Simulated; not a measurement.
# RuC+ (quartet): correlated methods under varied settings, part 2 of 2

Gaussian basis; the settings change from run to run.

## (6) CCSD(T) on ROHF/def2-SVP

The input, in.yaml:

```yaml
crystal:
  periodic: [false, false, false]
  atoms:
    - {symbol: Ru, position_ang: [0.000000, 0.000000, 0.000000]}
    - {symbol: C, position_ang: [0.000000, 0.000000, 1.605400]}
basis:
  gaussian: {orbitals: def2-SVP}
total_charge: 1
magnetization: {spin_polarized: false, initial_magnetization: 3}
correlation: {method: ccsd_t, electrons: outside_noble_gas}
accuracy: high
```

Launch:

```
dft run in.yaml --threads 1 --pin off --events-out ev --progress --plain --max-ram 2393MiB
```

The program printed:

```text
Functional definition: HF
  name "HF"
  cite "Fock, Z. Phys. 61, 126 (1930) doi:10.1007/BF01340294"
  parent pbe
  exchange = exact_x
  correlation = 0
895 factors; integrals over basis functions are off by at most 3.4e-9 eV
mean field evaluation 1: about -3575.7522 eV, gradient 2.9e1 eV
mean field evaluation 2: about -3575.8823 eV, gradient 2.9e1 eV
mean field evaluation 4: about -3577.7804 eV, gradient 8.2e0 eV
mean field evaluation 8: about -3578.0089 eV, gradient 9.0e-1 eV
mean field evaluation 16: about -3578.0443 eV, gradient 2.9e-8 eV
mean field evaluation 32: about -3577.8996 eV, gradient 9.1e-1 eV
mean field evaluation 64: about -3576.0724 eV, gradient 2.8e0 eV
mean field evaluation 96: about -3577.2526 eV, gradient 4.2e-5 eV
mean field evaluation 128: about -3578.0365 eV, gradient 4.7e-1 eV
mean field evaluation 160: about -3577.2526 eV, gradient 2.8e-7 eV
mean field evaluation 192: about -3576.6824 eV, gradient 4.0e-1 eV
mean field evaluation 224: about -3577.2315 eV, gradient 6.0e-1 eV
mean field evaluation 256: about -3576.6920 eV, gradient 2.9e-4 eV
mean field evaluation 288: about -3573.0032 eV, gradient 2.0e0 eV
mean field evaluation 320: about -3577.2526 eV, gradient 8.3e-3 eV
mean field evaluation 352: about -3576.1882 eV, gradient 1.5e-1 eV
mean field evaluation 384: about -3575.4573 eV, gradient 9.7e-1 eV
mean field evaluation 416: about -3572.1116 eV, gradient 3.5e1 eV
mean field evaluation 448: about -3576.6380 eV, gradient 2.7e0 eV
mean field evaluation 480: about -3575.8124 eV, gradient 5.5e0 eV
mean field evaluation 512: about -3575.9621 eV, gradient 1.8e-3 eV
mean field evaluation 544: about -3576.1887 eV, gradient 2.9e-2 eV
mean field evaluation 576: about -3576.1722 eV, gradient 2.6e-2 eV
mean field evaluation 608: about -3575.4853 eV, gradient 2.9e-1 eV
mean field evaluation 640: about -3575.4870 eV, gradient 9.0e-4 eV
mean field evaluation 672: about -3575.4635 eV, gradient 5.7e-2 eV
mean field evaluation 704: about -3577.2405 eV, gradient 7.0e-1 eV
mean field evaluation 736: about -3574.1874 eV, gradient 9.6e-1 eV
mean field evaluation 768: about -3574.2323 eV, gradient 9.7e-3 eV
mean field evaluation 800: about -3574.2643 eV, gradient 1.6e0 eV
mean field evaluation 832: about -3572.8943 eV, gradient 1.7e0 eV
mean field evaluation 864: about -3571.4228 eV, gradient 1.8e-2 eV
mean field evaluation 896: about -3575.9437 eV, gradient 9.4e-1 eV
mean field evaluation 928: about -3576.2206 eV, gradient 5.4e-4 eV
mean field evaluation 960: about -3575.9753 eV, gradient 1.9e-1 eV
mean field evaluation 992: about -3576.4750 eV, gradient 2.7e1 eV
mean field evaluation 1024: about -3576.1887 eV, gradient 9.5e-4 eV
mean field evaluation 1056: about -3573.7817 eV, gradient 1.3e-2 eV
mean field evaluation 1088: about -3575.4532 eV, gradient 9.9e-1 eV
mean field evaluation 1120: about -3577.2526 eV, gradient 4.5e-3 eV
mean field evaluation 1152: about -3576.1722 eV, gradient 3.1e-3 eV
mean field evaluation 1184: about -3575.4636 eV, gradient 2.1e-2 eV
mean field evaluation 1216: about -3571.1007 eV, gradient 2.5e1 eV
mean field evaluation 1248: about -3572.1555 eV, gradient 4.7e1 eV
mean field evaluation 1280: about -3573.7817 eV, gradient 2.5e-4 eV
mean field evaluation 1312: about -3574.9540 eV, gradient 1.9e1 eV
mean field evaluation 1344: about -3576.1887 eV, gradient 3.4e-3 eV
mean field evaluation 1376: about -3575.9757 eV, gradient 6.6e-2 eV
mean field evaluation 1408: about -3575.4792 eV, gradient 7.7e-1 eV
mean field evaluation 1440: about -3574.2323 eV, gradient 2.3e-3 eV
mean field evaluation 1472: about -3576.2427 eV, gradient 4.9e-1 eV
mean field evaluation 1504: about -3576.2206 eV, gradient 1.1e-2 eV
mean field evaluation 1536: about -3573.2297 eV, gradient 2.2e0 eV
mean field evaluation 1568: about -3575.2485 eV, gradient 2.8e1 eV
mean field evaluation 1600: about -3578.0443 eV, gradient 3.9e-3 eV
mean field evaluation 1632: about -3573.7777 eV, gradient 4.1e-1 eV
mean field evaluation 1664: about -3574.6962 eV, gradient 2.6e1 eV
mean field evaluation 1696: about -3576.6866 eV, gradient 5.6e-1 eV
mean field evaluation 1728: about -3576.2206 eV, gradient 2.5e-3 eV
mean field evaluation 1760: about -3575.4835 eV, gradient 3.2e-1 eV
mean field evaluation 1792: about -3575.4636 eV, gradient 2.6e-3 eV
mean field evaluation 1824: about -3572.9640 eV, gradient 5.2e-4 eV
mean field evaluation 1856: about -3575.9665 eV, gradient 6.6e-1 eV
mean field evaluation 1888: about -3574.8954 eV, gradient 1.8e1 eV
mean field evaluation 1920: about -3575.9758 eV, gradient 1.8e-2 eV
mean field evaluation 1952: about -3576.1886 eV, gradient 6.6e-2 eV
mean field evaluation 1984: about -3575.4857 eV, gradient 2.9e-1 eV
mean field evaluation 2016: about -3575.4636 eV, gradient 4.6e-4 eV
mean field -3578.04425428 eV, -131.4907010591 hartree, gradient 9.0e-8 eV, S^2 3.750000; 22 other end points of the search recorded, 0 dependent functions left out
mean field evaluation 2048: about -3576.1311 eV, gradient 2.2e1 eV
mean field evaluation 2080: about -3578.5096 eV, gradient 5.9e-3 eV
mean field evaluation 2112: about -3578.4853 eV, gradient 3.3e-1 eV
mean field evaluation 2144: about -3576.0948 eV, gradient 4.8e0 eV
mean field evaluation 2176: about -3572.7903 eV, gradient 2.8e1 eV
determinant -3578.04425428 eV, -131.4907010591 hartree, with singles and doubles -3586.73300453 eV, -131.8100067417 hartree
determinant -3577.25262506 eV, -131.4616092221 hartree, with singles and doubles -3585.45167618 eV, -131.7629187933 hartree
determinant -3576.69203329 eV, -131.4410078546 hartree, with singles and doubles -3585.10107627 eV, -131.7500344840 hartree
determinant -3576.25501425 eV, -131.4249477010 hartree, with singles and doubles -3584.14038113 eV, -131.7147295888 hartree
determinant -3576.22057167 eV, -131.4236819596 hartree, with singles and doubles -3584.07844771 eV, -131.7124535776 hartree
determinant -3576.18874027 eV, -131.4225121770 hartree, with singles and doubles -3583.81276481 eV, -131.7026899111 hartree
determinant -3576.17215882 eV, -131.4219028201 hartree, with singles and doubles -3583.81481689 eV, -131.7027653238 hartree
determinant -3575.97582212 eV, -131.4146875793 hartree, with singles and doubles -3584.08471890 eV, -131.7126840397 hartree
determinant -3575.96211346 eV, -131.4141837953 hartree, with singles and doubles -3584.07903055 eV, -131.7124749966 hartree
determinant -3575.48696418 eV, -131.3967223817 hartree, with singles and doubles -3583.12457177 eV, -131.6773992834 hartree
determinant -3575.46360857 eV, -131.3958640788 hartree, with singles and doubles -3583.11598664 eV, -131.6770837859 hartree
5 core orbitals not correlated: weight in the atoms' cores, before any rotation towards them, 0.995 or more for the frozen orbitals, at most 0.004 for the correlated occupied ones
reference -3578.04425428 eV, -131.4907010591 hartree; 7, 4 occupied and 33, 36 virtual orbitals, 895 factors
second order -8.97489270 eV of doubles, -0.05874251 eV of singles
cycle   1  -8.68716945 eV  change    1.6e-3 eV  update   2.6e-3
cycle   2  -8.69009170 eV  change   -2.9e-3 eV  update   1.6e-3
cycle   3  -8.68866618 eV  change    1.4e-3 eV  update   1.0e-3
cycle   4  -8.69024449 eV  change   -1.6e-3 eV  update   4.1e-4
cycle   5  -8.69104772 eV  change   -8.0e-4 eV  update   2.3e-4
cycle   6  -8.69109257 eV  change   -4.5e-5 eV  update   9.2e-5
cycle   7  -8.69118852 eV  change   -9.6e-5 eV  update   5.2e-5
cycle   8  -8.69108797 eV  change    1.0e-4 eV  update   2.1e-5
cycle   9  -8.69108227 eV  change    5.7e-6 eV  update   8.8e-6
cycle  10  -8.69108282 eV  change   -5.5e-7 eV  update   2.7e-6
cycle  11  -8.69108130 eV  change    1.5e-6 eV  update   1.0e-6
cycle  12  -8.69108077 eV  change    5.3e-7 eV  update   4.5e-7
cycle  13  -8.69108058 eV  change    1.9e-7 eV  update   1.8e-7
cycle  14  -8.69108054 eV  change    3.6e-8 eV  update   9.8e-8
cycle  15  -8.69108055 eV  change   -4.7e-9 eV  update   6.1e-8
cycle  16  -8.69108027 eV  change    2.8e-7 eV  update   1.5e-7
cycle  17  -8.69108026 eV  change    6.6e-9 eV  update   6.6e-8
cycle  18  -8.69108019 eV  change    7.3e-8 eV  update   2.9e-8
cycle  19  -8.69108019 eV  change    3.3e-9 eV  update   1.3e-8
cycle  20  -8.69108018 eV  change    7.0e-9 eV  update   5.5e-9
cycle  21  -8.69108018 eV  change   -1.3e-9 eV  update   2.4e-9
cycle  22  -8.69108018 eV  change   5.8e-10 eV  update   1.2e-9
perturbative correction -0.55393864 eV, -0.0203568694 hartree
Total energy: -3587.28927309 eV, -131.8304492341 hartree
```

Run time: 17 s. Hardware: 1 thread of Arm Neoverse V1, shared host.

From the report: correlation -9.2450 eV; T1 0.054; largest double amplitude 0.06.

## (7) CCSD(T)/def2-SVP

in.yaml, as its differences from that of step 6:

```diff
@@ -9,3 +9,4 @@
 magnetization: {spin_polarized: false, initial_magnetization: 3}
-correlation: {method: ccsd_t, electrons: outside_noble_gas}
-accuracy: high
+hamiltonian: {xc: {name: r2SCAN}}
+correlation: {method: ccsd_t, electrons: all}
+output: {forces: true}
```

The command is unchanged.

The program printed:

```text
Functional definition: r2SCAN
  name "r2SCAN"
  cite "Furness, Kaplan, Ning, Perdew & Sun, J. Phys. Chem. Lett. 11, 8208 (2020) doi:10.1021/acs.jpclett.0c02405"
  cite "Furness, Kaplan, Ning, Perdew & Sun, J. Phys. Chem. Lett. 11, 9248 (2020) doi:10.1021/acs.jpclett.0c03077"
  parent r2scan
  parameter k0 = 0.174
  parameter k1 = 0.065
  parameter a1 = 4.9479
  exchange = r2scan_x(k0 = k0, k1 = k1, a1 = a1)
  correlation = r2scan_c
480 factors; integrals over basis functions are off by at most 9.9e-4 eV
mean field evaluation 1: about -3598.0136 eV, gradient 4.6e1 eV
mean field evaluation 2: about -3598.0113 eV, gradient 4.6e1 eV
mean field evaluation 4: about -3584.0001 eV, gradient 9.7e1 eV
mean field evaluation 8: about -3605.3314 eV, gradient 4.8e-1 eV
mean field evaluation 16: about -3605.3259 eV, gradient 2.4e-4 eV
mean field evaluation 32: about -3601.7374 eV, gradient 2.9e1 eV
mean field evaluation 64: about -3605.2982 eV, gradient 6.4e-1 eV
mean field evaluation 96: about -3592.6354 eV, gradient 5.1e1 eV
mean field evaluation 128: about -3602.6952 eV, gradient 3.5e0 eV
mean field -3605.32593940 eV, -132.4932844953 hartree, gradient 1.0e-6 eV, S^2 3.750000; 8 other end points of the search recorded, 0 dependent functions left out
mean field evaluation 160: about -3578.4697 eV, gradient 5.2e-1 eV
mean field evaluation 192: about -3572.1536 eV, gradient 1.8e1 eV
mean field evaluation 224: about -3578.5095 eV, gradient 8.1e-3 eV
mean field evaluation 256: about -3577.1445 eV, gradient 1.3e-1 eV
reference -3577.57525209 eV, -131.4734655467 hartree; 12, 9 occupied and 33, 36 virtual orbitals, 480 factors
second order -14.56525611 eV of doubles, -0.43981777 eV of singles
cycle   1  -11.61117080 eV  change     3.4e0 eV  update   2.5e-1
cycle   2  -12.91693865 eV  change    -1.3e0 eV  update   1.6e-1
cycle   3  -13.05465175 eV  change   -1.4e-1 eV  update   3.0e-2
cycle   4  -13.08482212 eV  change   -3.0e-2 eV  update   1.7e-2
cycle   5  -13.09994019 eV  change   -1.5e-2 eV  update   7.3e-3
cycle   6  -13.10014574 eV  change   -2.1e-4 eV  update   2.8e-3
cycle   7  -13.09611960 eV  change    4.0e-3 eV  update   1.0e-3
cycle   8  -13.09720266 eV  change   -1.1e-3 eV  update   3.3e-4
cycle   9  -13.09749259 eV  change   -2.9e-4 eV  update   1.3e-4
cycle  10  -13.09732711 eV  change    1.7e-4 eV  update   5.9e-5
cycle  11  -13.09731889 eV  change    8.2e-6 eV  update   3.4e-5
cycle  12  -13.09734172 eV  change   -2.3e-5 eV  update   1.7e-5
cycle  13  -13.09732408 eV  change    1.8e-5 eV  update   6.6e-6
cycle  14  -13.09733160 eV  change   -7.5e-6 eV  update   2.6e-6
cycle  15  -13.09733005 eV  change    1.6e-6 eV  update   9.9e-7
cycle  16  -13.09733084 eV  change   -7.9e-7 eV  update   4.1e-7
perturbative correction -0.80889206 eV, -0.0297262350 hartree
the calculation of the forces begins
Total energy: -3591.48147499 eV, -131.9845098124 hartree
Atom 0 at     0.000000     0.000000     0.000000 Å, force     0.000000    -0.000000    -3.468360 eV/Å
Atom 1 at     0.000000     0.000000     1.605400 Å, force     0.000000     0.000000     3.468360 eV/Å
Dipole moment:     0.000000     0.000000    -0.291872 e Å
```

It took 36 s on 1 thread of Arm Neoverse V1, shared host.

From the report: correlation -13.9062 eV; T1 0.023; largest double amplitude 0.06. The orbitals are Kohn-Sham ones, so correlation energy and T1 don't compare with those on Hartree-Fock orbitals.

## (8) The runs in one table

 † marks a result that the program doubts.

```
                                              level         correlated  functions  energy (eV)   time
                             NEVPT2(5,4)/def2-SVP †  outside noble gas         45   -3587.0566  4.2 s
                               CASSCF(3,4)/def2-SVP                            45   -3578.0443    8 s
                                        HF/def2-SVP                            45   -3578.0440  2.1 s
CASSCF(3,4)/def2-SVP (excited root 2 of an average)                            45   -3572.6001  4.2 s
                           CCSD(T) on ROHF/def2-SVP  outside noble gas         45   -3587.2893   17 s
              CCSD(T)/def2-SVP (on r2SCAN orbitals)                all         45   -3591.4815   36 s
```

## (9) What came out

The summary covers parts 1 to 2.

| quantity | value |
| --- | --- |
| runs | 6 |
| quickest | HF/def2-SVP, 2.1 s |
| slowest | CCSD(T)/def2-SVP (on r2SCAN orbitals), 36 s |

Total energies in different bases, with other cores or another treatment of relativity can't be set against each other. CCSD(T)/def2-SVP (on r2SCAN orbitals) took 17 times as long as HF/def2-SVP; the jobs differ in more than the method.
